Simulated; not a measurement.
# Sb: a two-dimensional strain map, part 3 of 4

Aim: for Sb, strain the cell in the xy plane and along z independently.

DFT r2SCAN, scalar-relativistic, plane waves, PAW. The steps go on from the part before.

### Step 14. p = -0.040, q = -0.080

Input file input.yaml:

```yaml
crystal:
  lattice:
    - [3.2342401723, 0.0, 0.0]
    - [-1.6171200862, 2.8009341512, 0.0]
    - [0.0, 0.0, 4.9036]
  atoms:
    - { symbol: Sb, position: [0.3333333333, 0.6666666667, 0.25] }
    - { symbol: Sb, position: [0.6666666667, 0.3333333333, 0.75] }
basis:
  ecutwfc: 500
kpoints:
  mp_grid: { grid: [18, 18, 10] }
hamiltonian:
  xc: r2scan
scf:
  occupations: { method: gaussian, width: 0.15 }
output:
  forces: true
  stress: true
  eigenvalues: true
```

The run is started by

```sh
$ dft run input.yaml --threads 1 --pin off --max-ram 2560MiB --backend cpu --events-out ev --progress --plain --runs-dir out
```

The log of the run, cut to the lines that bear on the results:

```text
[...]
SCF converged after 6 iterations
Free energy (F): -12996.909468 eV
[...]
E sigma→0 (E₀):  -12996.903933 eV
Entropy (-TS):   -0.011069 eV (-5.535 meV/atom)
Fermi energy:    15.022794 eV
[...]
--- Forces (eV/Å), atoms counted from 1 ---
  atom   1  Sb    -0.00000000    -0.00000000     0.00000000
  atom   2  Sb     0.00000000     0.00000000    -0.00000000
[...]
--- Stress (GPa, compression-positive) ---
       19.565973      -0.000000      -0.000000
       -0.000000      19.565973      -0.000000
       -0.000000      -0.000000      18.713381
  P = ⅓ Tr σ = 19.2818 GPa (192.818 kbar)
--- Band table (eV; the first three rows and the last of 222) ---
  k-point 0: bands = ["-15.3217", "-15.3012", "-15.3006", "-15.3006", "-15.2805", "-15.2805", "-15.2673", "-15.2673", "-15.1562", "-15.1562", "-0.3206", "5.9509", "7.6894", "18.7295", "18.7295", "21.2293", "21.2293", "23.3395", "23.8514"]
[...]
```

It took 11 s on 1 thread of Oxide Virtual Turin-like (Zen 5), shared host; peak memory 0.59 GiB.

### Step 15. Point p = -0.040, q = 0.000

Edit input.yaml of step 14 so:

```diff
@@ -4,3 +4,3 @@
     - [-1.6171200862, 2.8009341512, 0.0]
-    - [0.0, 0.0, 4.9036]
+    - [0.0, 0.0, 5.33]
   atoms:
```

The run is started by

```sh
$ dft run input.yaml --threads 1 --pin off --max-ram 2560MiB --backend cpu --events-out ev --progress --plain --runs-dir out
```

The log of the run, cut to the lines that bear on the results:

```text
Warning: RAYON_NUM_THREADS=1 ignored (pool sized by the plan → 1); use --threads N
[...]
[... 3 set-up lines as earlier in the session ...]
[...]
Crystal: 2 atoms, lattice volume = 48.284 Å³
Basis set: ecut = 500 eV, 1225 PW (Γ), exchange–correlation on 96×96×160 points (64 copies of the dense FFT grid, shifted against one another)
[...]
--- Stress (GPa, compression-positive) ---
        9.337028      -0.000000       0.000000
       -0.000000       9.337028       0.000000
        0.000000       0.000000       9.351838
  P = ⅓ Tr σ = 9.3420 GPa (93.420 kbar)
--- Band table (eV; the first three rows and the last of 222) ---
  k-point 0: bands = ["-16.7774", "-16.7657", "-16.7602", "-16.7602", "-16.7531", "-16.7531", "-16.7311", "-16.7311", "-16.6549", "-16.6549", "-1.0468", "3.5689", "6.5481", "17.9346", "17.9346", "19.9047", "19.9047", "19.9633", "22.6029"]
[...]
```

Wall time 17 s (1 thread of Oxide Virtual Turin-like (Zen 5), shared host); peak memory 0.61 GiB.

### Step 16. At p = -0.040, q = 0.080

Edit input.yaml of step 15 so:

```diff
@@ -4,3 +4,3 @@
     - [-1.6171200862, 2.8009341512, 0.0]
-    - [0.0, 0.0, 5.33]
+    - [0.0, 0.0, 5.7564]
   atoms:
```

The run is started by

```sh
$ dft run input.yaml --threads 1 --pin off --max-ram 2560MiB --backend cpu --events-out ev --progress --plain --runs-dir out
```

The log of the run, cut to the lines that bear on the results:

```text
[...]
SCF converged after 6 iterations
Free energy (F): -12997.361657 eV
[...]
E sigma→0 (E₀):  -12997.355325 eV
Entropy (-TS):   -0.012664 eV (-6.332 meV/atom)
Fermi energy:    12.192823 eV
[...]
--- Forces (eV/Å), atoms counted from 1 ---
  atom   1  Sb    -0.00000000    -0.00000000     0.00000000
  atom   2  Sb     0.00000000     0.00000000     0.00000000
[...]
--- Stress (GPa, compression-positive) ---
        4.380236      -0.000000       0.000000
        0.000000       4.380236       0.000000
        0.000000       0.000000       1.579229
  P = ⅓ Tr σ = 3.4466 GPa (34.466 kbar)
--- Band table (eV; the first three rows and the last of 222) ---
  k-point 0: bands = ["-18.0598", "-18.0449", "-18.0449", "-18.0412", "-18.0412", "-18.0397", "-17.9925", "-17.9925", "-17.9533", "-17.9533", "-1.7157", "1.6415", "5.6794", "16.5345", "17.1689", "17.1689", "18.6547", "18.6547", "21.2319"]
[...]
```

It took 17 s on 1 thread of Oxide Virtual Turin-like (Zen 5), shared host; peak memory 0.64 GiB.

### Step 17. At p = 0.000, q = -0.040

Edit input.yaml of step 16 so:

```diff
@@ -2,5 +2,5 @@
   lattice:
-    - [3.2342401723, 0.0, 0.0]
-    - [-1.6171200862, 2.8009341512, 0.0]
-    - [0.0, 0.0, 5.7564]
+    - [3.3690001795, 0.0, 0.0]
+    - [-1.6845000898, 2.9176397408, 0.0]
+    - [0.0, 0.0, 5.1168]
   atoms:
```

The run is started by

```sh
$ dft run input.yaml --threads 1 --pin off --max-ram 2560MiB --backend cpu --events-out ev --progress --plain --runs-dir out
```

The log of the run, cut to the lines that bear on the results:

```text
[...]
SCF converged after 6 iterations
Free energy (F): -12997.336371 eV
[...]
E sigma→0 (E₀):  -12997.329902 eV
Entropy (-TS):   -0.012937 eV (-6.469 meV/atom)
Fermi energy:    12.728797 eV
[...]
--- Forces (eV/Å), atoms counted from 1 ---
  atom   1  Sb    -0.00000000     0.00000000     0.00000000
  atom   2  Sb     0.00000000     0.00000000     0.00000000
[...]
--- Stress (GPa, compression-positive) ---
        5.988568      -0.000000       0.000000
        0.000000       5.988568       0.000000
        0.000000       0.000000       4.415916
  P = ⅓ Tr σ = 5.4644 GPa (54.644 kbar)
--- Band table (eV; the first three rows and the last of 222) ---
  k-point 0: bands = ["-17.4706", "-17.4632", "-17.4618", "-17.4618", "-17.4430", "-17.4430", "-17.4353", "-17.4353", "-17.3655", "-17.3655", "-1.4125", "3.8813", "6.2999", "15.9296", "15.9296", "18.1467", "18.1467", "20.1482", "20.5240"]
[...]
```

It took 12 s on 1 thread of Oxide Virtual Turin-like (Zen 5), shared host; peak memory 0.63 GiB.

### Step 18. Point p = 0.000, q = 0.040

Edit input.yaml of step 17 so:

```diff
@@ -4,3 +4,3 @@
     - [-1.6845000898, 2.9176397408, 0.0]
-    - [0.0, 0.0, 5.1168]
+    - [0.0, 0.0, 5.5432]
   atoms:
@@ -20 +20,5 @@
   eigenvalues: true
+  write_density: true
+  write_potential: true
+  elf: true
+  volumetric_format: npy
```

The run is started by

```sh
$ dft run input.yaml --threads 1 --pin off --max-ram 2560MiB --backend cpu --events-out ev --progress --plain --runs-dir out
```

The log of the run:

```text
Warning: RAYON_NUM_THREADS=1 ignored (pool sized by the plan → 1); use --threads N
[... 9 set-up lines as earlier in the session ...]
Crystal: 2 atoms, lattice volume = 54.487 Å³
Basis set: ecut = 500 eV, 1389 PW (Γ), exchange–correlation on 100×100×180 points (64 copies of the dense FFT grid, shifted against one another)
Bands: 19, of which v1, the nominal top of the filled ones, is band 15 counted from 1 (14 counted from 0)
[... 1 set-up line as earlier in the session ...]
Space group: P63/mmc (ITA 194), of the structure as read, at distance tolerance 3.8e-5 Å
k-points: 222 of 3240
[... 7 set-up lines as earlier in the session ...]
SCF iter   1: F=—  HF=-12997.393035 eV  |F-HF|=—  |Δ(HF+E_count)|=         —  Δρ=4.93e-3  dr2=4.94e-3  dr2_τ=4.18e-4  ethr=1.77e-3  ⟨swp⟩=5.5  Hψ=20445  notcnv=0
preconditioner: auto → Kerker (q_TF=auto, 2.470 Å⁻¹)  [metal: Δε(μ)=0.010 eV  Ē_g=8.926 eV  σ=0.150 eV  W_gap=0.04  n_scr=22 (ndim 8)  ℏωp=15.9 eV  f_vac=0.000  D(μ)=1.06/eV (n_scr^D=2)]
SCF iter   2: F=—  HF=-12997.409347 eV  |F-HF|=—  |Δ(HF+E_count)|=   1.63e-2  Δρ=2.47e-3  dr2=1.59e-3  dr2_τ=2.46e-5  ethr=1.65e-5  ⟨swp⟩=2.0  Hψ=9295  notcnv=0
SCF iter   3: F=—  HF=-12997.410929 eV  |F-HF|=—  |Δ(HF+E_count)|=   1.58e-3  Δρ=9.19e-4  dr2=2.89e-4  dr2_τ=1.14e-5  ethr=5.30e-6  ⟨swp⟩=2.0  Hψ=5254  notcnv=0
SCF iter   4: F=—  HF=-12997.411220 eV  |F-HF|=—  |Δ(HF+E_count)|=   2.91e-4  Δρ=1.96e-4  dr2=1.65e-5  dr2_τ=2.41e-7  ethr=9.65e-7  ⟨swp⟩=2.0  Hψ=5261  notcnv=0
SCF iter   5: F=—  HF=-12997.411237 eV  |F-HF|=—  |Δ(HF+E_count)|=   1.77e-5  Δρ=6.13e-5  dr2=1.60e-6  dr2_τ=5.01e-8  ethr=5.51e-8  ⟨swp⟩=2.0  Hψ=5271  notcnv=0
SCF iter   6: F=-12997.411238 eV  HF=-12997.411238 eV  |F-HF|=1.01e-8  |Δ(HF+E_count)|=   1.06e-6  Δρ=9.93e-6  dr2=5.70e-8  dr2_τ=7.79e-10  ethr=3.33e-10  ⟨swp⟩=9.0  Hψ=31528  notcnv=0
SCF 1 converged in 6 iterations: F = -12997.411238 eV  dr2 = 5.70e-8
SCF converged after 6 iterations
Free energy (F): -12997.411238 eV
Harris-Foulkes:  -12997.411238 eV  (|F-HF|=1.01e-8)
Internal energy: -12997.399354 eV  (E = F + TS)
E sigma→0 (E₀):  -12997.405296 eV
Entropy (-TS):   -0.011884 eV (-5.942 meV/atom)
Fermi energy:    11.468289 eV
--- Per-component energies (eV) ---
  E_band       = -315.239804
  E_kinetic    = 411.036025
  E_local      = -2886.347451  (includes V_loc(G=0)·N_el)
  E_nonlocal   = 724.254896
  E_hartree    = 1318.254876
  E_xc         = -254.143551
  E_vxc        = -205.316645  (∫ρ·V_xc dr)
  E_paw        = -9201.657807  (= ΣΔE_a)
  E_vpaw       = -1009.500839  (= ΣTr[D̂ρ^β])
  E_aug_tail   = -0.000001  (compensation charges beyond the density's cutoff)
  E_vtau       = 14.137326  (kinetic-family band-sum trace: ∫τ·v_τ [+ j·A + Jᵃ·Aᵃ] dr)
  E_ewald      = -3109.808414
  E_core_change = 1.012074  (= ΣΔE_core)
  E_smearing   = -0.011884  (= −TS)
  E_closure    = 0.000000  (closes the sum)
  Σ components = -12997.411238   (vs F -12997.411238, Δ=0.00e0)
--- Forces (eV/Å), atoms counted from 1 ---
  atom   1  Sb    -0.00000000     0.00000000     0.00000000
  atom   2  Sb     0.00000000    -0.00000000     0.00000000
  max |Σ_I F_I| component: 1.16e-17 eV/Å
--- Stress (GPa, compression-positive) ---
       -0.537202       0.000000      -0.000000
        0.000000      -0.537202      -0.000000
       -0.000000      -0.000000       0.098339
  P = ⅓ Tr σ = -0.3254 GPa (-3.254 kbar)
--- Band table (eV; the first three rows and the last of 222) ---
  k-point 0: bands = ["-18.7478", "-18.7371", "-18.7343", "-18.7343", "-18.7300", "-18.7300", "-18.7185", "-18.7185", "-18.6674", "-18.6674", "-2.0463", "1.8468", "5.3522", "15.2156", "15.2156", "16.9157", "16.9157", "16.9412", "19.9098"]
  k-point 1: bands = ["-18.7475", "-18.7373", "-18.7357", "-18.7357", "-18.7306", "-18.7306", "-18.7157", "-18.7157", "-18.6682", "-18.6682", "-1.9949", "1.5895", "5.7135", "15.2541", "15.2541", "16.3824", "16.8764", "16.8764", "19.9481"]
  k-point 2: bands = ["-18.7466", "-18.7382", "-18.7382", "-18.7380", "-18.7322", "-18.7322", "-18.7093", "-18.7093", "-18.6705", "-18.6705", "-1.8410", "1.0175", "6.5962", "15.1105", "15.3675", "15.3675", "16.7587", "16.7587", "20.0632"]
  k-point 221: bands = ["-18.7462", "-18.7462", "-18.7163", "-18.7163", "-18.6926", "-18.6926", "-18.6922", "-18.6922", "-18.6647", "-18.6647", "3.3514", "3.3514", "6.9686", "6.9686", "8.0624", "8.0624", "14.4636", "14.4636", "19.3740"]
```

It took 24 s on 1 thread of Oxide Virtual Turin-like (Zen 5), shared host; peak memory 0.65 GiB.

Density in a lattice plane of the grid's cell (edges 3.37 and 5.54 Å, at 0.333 of the third edge), which holds Sb.

Values in e/Å³, 12 rows by 8 columns:
```
 0.17  0.11  0.12  0.21  0.42  0.69  0.61  0.34
 0.29  0.15  0.17  0.42  1.76  6.00  4.54  0.99
 0.37  0.17  0.21  0.60  4.42 18.83 13.79  1.99
 0.29  0.15  0.17  0.42  1.76  6.00  4.54  0.99
 0.17  0.11  0.12  0.21  0.42  0.69  0.61  0.34
 0.12  0.11  0.11  0.13  0.16  0.19  0.19  0.15
 0.17  0.20  0.19  0.16  0.12  0.11  0.11  0.13
 0.29  0.40  0.38  0.25  0.15  0.11  0.11  0.17
 0.37  0.57  0.53  0.32  0.17  0.12  0.12  0.20
 0.29  0.40  0.38  0.25  0.15  0.11  0.11  0.17
 0.17  0.20  0.19  0.16  0.12  0.11  0.11  0.13
 0.12  0.11  0.11  0.13  0.16  0.19  0.19  0.15
```
Columns run along the first of these edges and rows up along the second, over one cell in 8 and 12 even steps from the bottom left corner. Atoms in the plane (fractional): Sb at (0.67, 0.75).

ELF in the same plane.

Ten even steps from '0' (0.00) to '9' (0.45):
```
74345799999999
96457998777889
98669986423578
99789874000158
99889862000047
99789874000158
98669986423578
96457998777889
74345799999999
55555578999976
77887665566556
99999875434467
99999986433579
98889997534589
98888997534689
98889997534589
99999986433579
99999875434467
77887665566556
55555578999976
```
Columns run along the first of these edges and rows up along the second, over one cell in 14 and 20 even steps from the bottom left corner. Atoms in the plane (fractional): Sb at (0.67, 0.75).

Both are smooth fields of the valence electrons: close to the nuclei they are not physical.

Outside the cores ELF peaks at 0.48 beside Sb, off the lines to its neighbours, 1.3 Å from Sb.

### Step 19. p = 0.040, q = -0.080

Edit input.yaml of step 18 so:

```diff
@@ -2,5 +2,5 @@
   lattice:
-    - [3.3690001795, 0.0, 0.0]
-    - [-1.6845000898, 2.9176397408, 0.0]
-    - [0.0, 0.0, 5.5432]
+    - [3.5037601867, 0.0, 0.0]
+    - [-1.7518800934, 3.0343453304, 0.0]
+    - [0.0, 0.0, 4.9036]
   atoms:
```

The run is started by

```sh
$ dft run input.yaml --threads 1 --pin off --max-ram 2560MiB --backend cpu --events-out ev --progress --plain --runs-dir out
```

The log of the run, cut to the lines that bear on the results:

```text
[...]
SCF converged after 6 iterations
Free energy (F): -12997.394997 eV
[...]
E sigma→0 (E₀):  -12997.387430 eV
Entropy (-TS):   -0.015135 eV (-7.567 meV/atom)
Fermi energy:    12.008457 eV
[...]
--- Forces (eV/Å), atoms counted from 1 ---
  atom   1  Sb     0.00000000     0.00000000    -0.00000000
  atom   2  Sb    -0.00000000    -0.00000000     0.00000000
[...]
--- Stress (GPa, compression-positive) ---
        3.600006      -0.000000       0.000000
        0.000000       3.600006      -0.000000
        0.000000      -0.000000       2.724655
  P = ⅓ Tr σ = 3.3082 GPa (33.082 kbar)
--- Band table (eV; the first three rows and the last of 222) ---
  k-point 0: bands = ["-18.0759", "-18.0759", "-18.0680", "-18.0380", "-18.0280", "-18.0280", "-18.0204", "-18.0204", "-17.9589", "-17.9589", "-1.7536", "4.2299", "6.1815", "14.1922", "14.1922", "16.6610", "16.6610", "18.6874", "19.6825"]
[...]
```

Run time: 21 s. Hardware: 1 thread of Oxide Virtual Turin-like (Zen 5), shared host; peak memory 0.63 GiB.

Density in a lattice plane of the grid's cell (edges 3.50 and 4.90 Å, at 0.333 of the third edge), which holds Sb.

Values in e/Å³, 12 rows by 8 columns:
```
 0.19  0.12  0.13  0.25  0.53  1.00  0.86  0.41
 0.27  0.14  0.16  0.40  1.72  7.62  5.56  1.02
 0.32  0.15  0.18  0.50  3.37 18.80 13.37  1.73
 0.27  0.14  0.16  0.40  1.75  7.85  5.72  1.03
 0.19  0.12  0.14  0.25  0.54  1.06  0.90  0.42
 0.16  0.14  0.14  0.17  0.23  0.29  0.27  0.21
 0.19  0.23  0.22  0.18  0.15  0.14  0.14  0.16
 0.27  0.38  0.35  0.23  0.14  0.10  0.11  0.17
 0.32  0.48  0.44  0.27  0.14  0.09  0.10  0.18
 0.27  0.38  0.35  0.23  0.14  0.10  0.11  0.17
 0.19  0.23  0.22  0.18  0.15  0.13  0.14  0.16
 0.16  0.14  0.14  0.17  0.23  0.28  0.26  0.21
```
Columns run along the first of these edges and rows up along the second, over one cell in 8 and 12 even steps from the bottom left corner. Atoms in the plane (fractional): Sb at (0.67, 0.75).

ELF in the same plane.

Ten even steps from '0' (0.00) to '9' (0.46):
```
865456899887778899
975457998765556789
986468987631113678
996569987300000378
997579986200000268
996569987300000378
986468987631113678
975457998776567789
865456899887778899
766666788888888888
888888877666666677
999999987544444578
999999997543234579
998889998632224689
988888998642224689
998889998632223689
999999998543234589
999999987544444578
888888877666666677
766666778988888987
```
Columns run along the first of these edges and rows up along the second, over one cell in 18 and 20 even steps from the bottom left corner. Atoms in the plane (fractional): Sb at (0.67, 0.75).

Both are smooth fields of the valence electrons: close to the nuclei they are not physical.

The highest ELF values outside the cores: 0.48 beside Sb, off the lines to its neighbours, 1.3 Å from Sb; 0.47 on the Sb–Sb line, 1.3 Å from Sb.

(Continued in part 4 of 4.)
